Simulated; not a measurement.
# ScAl2: convergence and cost

Aim, for ScAl2: sweep the mixing preconditioner, then see how the SCF method moves the results.

Method: DFT r2SCAN, scalar-relativistic, plane waves, PAW.

1 further run of the same task is left out (set aside as unsound or not needed). Runs told in other sessions of the task aren't counted.

### 1 The structure to begin with

It takes space group Fd-3m (No. 227, cubic). Conventional cell: a = 7.555 Å, b = 7.555 Å, c = 7.555 Å, α = 90.00°, β = 90.00°, γ = 90.00°. Sc (site symmetry -43m) is surrounded by 12 Al at 3.13 Å and 4 Sc at 3.27 Å. Al (site symmetry -3m) is surrounded by 6 Al at 2.67 Å and 6 Sc at 3.13 Å.

As a file:

```cif
data_structure
_symmetry_space_group_name_H-M 'Fd-3m:1'
_symmetry_Int_Tables_number 227
_cell_length_a 7.5553
_cell_length_b 7.5553
_cell_length_c 7.5553
_cell_angle_alpha 90.000
_cell_angle_beta 90.000
_cell_angle_gamma 90.000
_cell_volume 431.28
loop_
_atom_site_label
_atom_site_type_symbol
_atom_site_symmetry_multiplicity
_atom_site_Wyckoff_symbol
_atom_site_fract_x
_atom_site_fract_y
_atom_site_fract_z
_atom_site_occupancy
Sc1 Sc 8 a 0.50000 0.00000 0.50000 1
Al1 Al 16 d 0.12500 0.62500 0.12500 1
```

The structure comes from the Materials Project (structure only); it is used as listed.

### 2 The base run, which the others are set against

File input.yaml:

```yaml
crystal:
  lattice:
    - [0.0, 3.7776526849, 3.7776526849]
    - [3.7776526849, 0.0, 3.7776526849]
    - [3.7776526849, 3.7776526849, 0.0]
  atoms:
    - { symbol: Sc, position: [0.5, 0.5, 0.5] }
    - { symbol: Sc, position: [0.75, 0.75, 0.75] }
    - { symbol: Al, position: [0.125, 0.125, 0.125] }
    - { symbol: Al, position: [0.625, 0.125, 0.125] }
    - { symbol: Al, position: [0.125, 0.625, 0.125] }
    - { symbol: Al, position: [0.125, 0.125, 0.625] }
basis:
  ecutwfc: 500
kpoints:
  mp_grid: { grid: [8, 8, 8] }
hamiltonian:
  xc: r2scan
scf:
  occupations: { method: gaussian, width: 0.1 }
output:
  forces: true
  stress: true
  eigenvalues: true
  populations: true
  write_density: true
  write_potential: true
  elf: true
  volumetric_format: npy
```


### 3 Mixing preconditioner set to kerker-dos

input.yaml, as its differences from that of step 2:

```diff
@@ -20,2 +20,6 @@
   occupations: { method: gaussian, width: 0.1 }
+  mixing: { preconditioner: kerker_dos }
+  max_iter: 120
+  lower_state_search: "off"
+  initial_density: { chi_scale: 0, normalization: atom }
 output:
@@ -24,6 +28 @@
   eigenvalues: true
-  populations: true
-  write_density: true
-  write_potential: true
-  elf: true
-  volumetric_format: npy
```

Command:

```bash
$ dft run input.yaml --threads 1 --pin off --max-ram 2560MiB --backend cpu --events-out ev --progress --plain --runs-dir out
```

The log of the run (excerpt; [...] marks lines left out):

```text
Warning: RAYON_NUM_THREADS=1 ignored (pool sized by the plan → 1); use --threads N
[...]
Pseudopotentials: kind: paw
Pseudopotential: Sc, paw, valence charge 11, recommended cutoff 500 eV (meta_gga), Sc.paw
Pseudopotential: Al, paw, valence charge 3, recommended cutoff 500 eV (meta_gga), Al.paw
Functional definition: r2SCAN
[...]
Crystal: 6 atoms, lattice volume = 107.819 Å³
Basis set: ecut = 500 eV, 2733 PW (Γ), exchange–correlation on 160×160×160 points (64 copies of the dense FFT grid, shifted against one another)
Bands: 23, of which v1, the nominal top of the filled ones, is band 17 counted from 1 (16 counted from 0)
Symmetry: 48 space group operations
Space group: Fd-3m (ITA 227), of the structure as read, at distance tolerance 4.8e-5 Å
k-points: 29 of 512
[...]
SCF iter   1: F=-6445.222023 eV  HF=-6446.120101 eV  |F-HF|=8.98e-1  |Δ(HF+E_count)|=         —  Δρ=3.28e-2  dr2=1.74e0  dr2_τ=4.01e-2  ethr=3.10e-3  ⟨swp⟩=6.2  Hψ=3533  notcnv=0
[...]
SCF iter   8: F=-6446.050376 eV  HF=-6446.050376 eV  |F-HF|=5.57e-10  |Δ(HF+E_count)|=   5.96e-8  Δρ=2.90e-6  dr2=1.22e-8  dr2_τ=2.17e-10  ethr=2.94e-10  ⟨swp⟩=9.8  Hψ=3052  notcnv=0
[...]
SCF converged after 8 iterations
Free energy (F): -6446.050376 eV
[...]
E sigma→0 (E₀):  -6446.038500 eV
Entropy (-TS):   -0.023753 eV (-3.959 meV/atom)
Fermi energy:    9.077052 eV
[...]
--- Forces (eV/Å), atoms counted from 1 ---
  atom   1  Sc    -0.00000000    -0.00000000     0.00000000
  atom   2  Sc     0.00000000    -0.00000000     0.00000000
  atom   3  Al    -0.00000000     0.00000000    -0.00000000
  atom   4  Al    -0.00000000     0.00000000     0.00000000
  atom   5  Al    -0.00000000     0.00000000    -0.00000000
  atom   6  Al    -0.00000000     0.00000000    -0.00000000
[...]
--- Stress (GPa, compression-positive) ---
        0.025811       0.000000       0.000000
       -0.000000       0.025811       0.000000
       -0.000000       0.000000       0.025811
  P = ⅓ Tr σ = 0.0258 GPa (0.258 kbar)
--- Band table (eV; the first three rows and the last of 29) ---
  k-point 0: bands = ["-42.4433", "-42.4030", "-20.1352", "-20.1352", "-20.1352", "-20.0257", "-20.0257", "-20.0257", "-1.1885", "4.7847", "6.3079", "6.3079", "6.3079", "6.5807", "6.5807", "6.5807", "7.2546", "7.2546", "9.5045", "11.3071", "11.3071", "11.3071", "12.0992"]
[...]
```

Wall time 18 s (1 thread of Intel Xeon at 2.50GHz (Skylake/Cascade Lake), shared host); peak memory 0.67 GiB.

This run gives -1074.3397 eV/atom at zero smearing, pressure 0.03 GPa and no gap on the mesh.

### 4 Mixing preconditioner: ldos

input.yaml, as its differences from that of step 3:

```diff
@@ -20,3 +20,3 @@
   occupations: { method: gaussian, width: 0.1 }
-  mixing: { preconditioner: kerker_dos }
+  mixing: { preconditioner: ldos }
   max_iter: 120
```

Command:

```bash
$ dft run input.yaml --threads 1 --pin off --max-ram 2560MiB --backend cpu --events-out ev --progress --plain --runs-dir out
```

The log of the run (excerpt; [...] marks lines left out):

```text
Warning: RAYON_NUM_THREADS=1 ignored (pool sized by the plan → 1); use --threads N
[...]
[... 4 set-up lines as earlier in the session ...]
[...]
Crystal: 6 atoms, lattice volume = 107.819 Å³
Basis set: ecut = 500 eV, 2733 PW (Γ), exchange–correlation on 160×160×160 points (64 copies of the dense FFT grid, shifted against one another)
Bands: 23, of which v1, the nominal top of the filled ones, is band 17 counted from 1 (16 counted from 0)
[... 2 set-up lines as earlier in the session ...]
k-points: 29 of 512
[...]
SCF iter   1: F=-6445.222023 eV  HF=-6446.120101 eV  |F-HF|=8.98e-1  |Δ(HF+E_count)|=         —  Δρ=3.28e-2  dr2=1.74e0  dr2_τ=4.01e-2  ethr=3.10e-3  ⟨swp⟩=6.2  Hψ=3533  notcnv=0
[...]
SCF iter   7: F=-6446.050376 eV  HF=-6446.050376 eV  |F-HF|=1.63e-9  |Δ(HF+E_count)|=   3.43e-7  Δρ=2.56e-6  dr2=1.17e-8  dr2_τ=1.14e-10  ethr=2.94e-10  ⟨swp⟩=9.9  Hψ=3209  notcnv=0
[...]
SCF converged after 7 iterations
Free energy (F): -6446.050376 eV
[...]
E sigma→0 (E₀):  -6446.038500 eV
Entropy (-TS):   -0.023752 eV (-3.959 meV/atom)
Fermi energy:    9.077047 eV
[...]
--- Forces (eV/Å), atoms counted from 1 ---
  atom   1  Sc    -0.00000000    -0.00000000     0.00000000
  atom   2  Sc     0.00000000    -0.00000000    -0.00000000
  atom   3  Al    -0.00000000    -0.00000000     0.00000000
  atom   4  Al    -0.00000000    -0.00000000    -0.00000000
  atom   5  Al    -0.00000000     0.00000000     0.00000000
  atom   6  Al    -0.00000000     0.00000000    -0.00000000
[...]
--- Stress (GPa, compression-positive) ---
        0.025788       0.000000      -0.000000
        0.000000       0.025788      -0.000000
        0.000000       0.000000       0.025788
  P = ⅓ Tr σ = 0.0258 GPa (0.258 kbar)
--- Band table (eV; the first three rows and the last of 29) ---
[... band rows left out ...]
[...]
```

It took 18 s on 1 thread of Intel Xeon at 2.50GHz (Skylake/Cascade Lake), shared host; peak memory 0.68 GiB.

This run gives -1074.3397 eV/atom at zero smearing, pressure 0.03 GPa and no gap on the mesh.

### 5 Mixing preconditioner set to local-kerker

input.yaml, as its differences from that of step 4:

```diff
@@ -20,3 +20,3 @@
   occupations: { method: gaussian, width: 0.1 }
-  mixing: { preconditioner: ldos }
+  mixing: { preconditioner: local_kerker }
   max_iter: 120
```

Command:

```bash
$ dft run input.yaml --threads 1 --pin off --max-ram 2560MiB --backend cpu --events-out ev --progress --plain --runs-dir out
```

The log of the run (excerpt; [...] marks lines left out):

```text
Warning: RAYON_NUM_THREADS=1 ignored (pool sized by the plan → 1); use --threads N
[...]
[... 4 set-up lines as earlier in the session ...]
[...]
Crystal: 6 atoms, lattice volume = 107.819 Å³
Basis set: ecut = 500 eV, 2733 PW (Γ), exchange–correlation on 160×160×160 points (64 copies of the dense FFT grid, shifted against one another)
Bands: 23, of which v1, the nominal top of the filled ones, is band 17 counted from 1 (16 counted from 0)
[... 2 set-up lines as earlier in the session ...]
k-points: 29 of 512
[...]
SCF iter   1: F=-6445.222023 eV  HF=-6446.120101 eV  |F-HF|=8.98e-1  |Δ(HF+E_count)|=         —  Δρ=3.28e-2  dr2=1.74e0  dr2_τ=4.01e-2  ethr=3.10e-3  ⟨swp⟩=6.2  Hψ=3533  notcnv=0
[...]
SCF iter   7: F=-6446.050376 eV  HF=-6446.050376 eV  |F-HF|=5.80e-10  |Δ(HF+E_count)|=   2.83e-8  Δρ=1.66e-6  dr2=3.93e-9  dr2_τ=1.37e-10  ethr=2.94e-10  ⟨swp⟩=9.9  Hψ=3096  notcnv=0
[...]
SCF converged after 7 iterations
Free energy (F): -6446.050376 eV
[...]
E sigma→0 (E₀):  -6446.038500 eV
Entropy (-TS):   -0.023753 eV (-3.959 meV/atom)
Fermi energy:    9.077050 eV
[...]
--- Forces (eV/Å), atoms counted from 1 ---
  atom   1  Sc    -0.00000000    -0.00000000     0.00000000
  atom   2  Sc    -0.00000000     0.00000000    -0.00000000
  atom   3  Al    -0.00000000     0.00000000     0.00000000
  atom   4  Al    -0.00000000     0.00000000    -0.00000000
  atom   5  Al    -0.00000000    -0.00000000     0.00000000
  atom   6  Al    -0.00000000     0.00000000    -0.00000000
[...]
--- Stress (GPa, compression-positive) ---
        0.025823       0.000000      -0.000000
        0.000000       0.025823      -0.000000
        0.000000      -0.000000       0.025823
  P = ⅓ Tr σ = 0.0258 GPa (0.258 kbar)
--- Band table (eV; the first three rows and the last of 29) ---
[... band rows left out ...]
[...]
```

Run time: 18 s. Hardware: 1 thread of Intel Xeon at 2.50GHz (Skylake/Cascade Lake), shared host; peak memory 0.67 GiB.

Result: -1074.3397 eV/atom at zero smearing, pressure 0.03 GPa and no gap on the mesh.

### 6 Mixing preconditioner: resta

input.yaml, as its differences from that of step 5:

```diff
@@ -20,3 +20,3 @@
   occupations: { method: gaussian, width: 0.1 }
-  mixing: { preconditioner: local_kerker }
+  mixing: { preconditioner: resta, eps_inf: 10 }
   max_iter: 120
```

Command:

```bash
$ dft run input.yaml --threads 1 --pin off --max-ram 2560MiB --backend cpu --events-out ev --progress --plain --runs-dir out
```

The log of the run (excerpt; [...] marks lines left out):

```text
Warning: RAYON_NUM_THREADS=1 ignored (pool sized by the plan → 1); use --threads N
[...]
[... 4 set-up lines as earlier in the session ...]
[...]
Crystal: 6 atoms, lattice volume = 107.819 Å³
Basis set: ecut = 500 eV, 2733 PW (Γ), exchange–correlation on 160×160×160 points (64 copies of the dense FFT grid, shifted against one another)
Bands: 23, of which v1, the nominal top of the filled ones, is band 17 counted from 1 (16 counted from 0)
[... 2 set-up lines as earlier in the session ...]
k-points: 29 of 512
[...]
SCF iter   1: F=-6445.222023 eV  HF=-6446.120101 eV  |F-HF|=8.98e-1  |Δ(HF+E_count)|=         —  Δρ=3.28e-2  dr2=1.74e0  dr2_τ=4.01e-2  ethr=3.10e-3  ⟨swp⟩=6.2  Hψ=3533  notcnv=0
[...]
SCF iter   7: F=-6446.050376 eV  HF=-6446.050376 eV  |F-HF|=5.56e-9  |Δ(HF+E_count)|=   9.54e-8  Δρ=3.67e-6  dr2=1.56e-8  dr2_τ=2.14e-10  ethr=2.94e-10  ⟨swp⟩=9.9  Hψ=3183  notcnv=0
[...]
SCF converged after 7 iterations
Free energy (F): -6446.050376 eV
[...]
E sigma→0 (E₀):  -6446.038499 eV
Entropy (-TS):   -0.023754 eV (-3.959 meV/atom)
Fermi energy:    9.077019 eV
[...]
--- Forces (eV/Å), atoms counted from 1 ---
  atom   1  Sc    -0.00000000     0.00000000    -0.00000000
  atom   2  Sc     0.00000000     0.00000000    -0.00000000
  atom   3  Al    -0.00000000     0.00000000    -0.00000000
  atom   4  Al    -0.00000000     0.00000000    -0.00000000
  atom   5  Al    -0.00000000     0.00000000     0.00000000
  atom   6  Al    -0.00000000     0.00000000     0.00000000
[...]
--- Stress (GPa, compression-positive) ---
        0.025777       0.000000       0.000000
        0.000000       0.025777       0.000000
       -0.000000      -0.000000       0.025777
  P = ⅓ Tr σ = 0.0258 GPa (0.258 kbar)
--- Band table (eV; the first three rows and the last of 29) ---
[... band rows left out ...]
[...]
```

It took 18 s on 1 thread of Intel Xeon at 2.50GHz (Skylake/Cascade Lake), shared host; peak memory 0.68 GiB.

Read-out: -1074.3397 eV/atom at zero smearing, pressure 0.03 GPa and no gap on the mesh.

### 7 Summary: the mixing preconditioner

Each run starts from the atoms' densities, without the program's better default start.

```csv
mixing preconditioner,converged,SCF cycles,energy above the lowest (meV/atom),CPU time
kerker-dos,yes,8,0.00,18 s
ldos,yes,7,0.00,17 s
local-kerker,yes,7,0.00,18 s
resta,yes,7,0.00,18 s
```

CPU times come from a shared host, so they are rough.

Residual dr2 (eV) at cycles 1, 3, 5 and 9:

```csv
mixing preconditioner,1,3,5,9
kerker-dos,1.7e+00,4.9e-02,1.4e-04,done
ldos,1.7e+00,4.2e-02,2.9e-05,done
local-kerker,1.7e+00,3.1e-02,5.2e-06,done
resta,1.7e+00,5.6e-02,1.2e-05,done
```

(Part 1 of 2 ends here.)
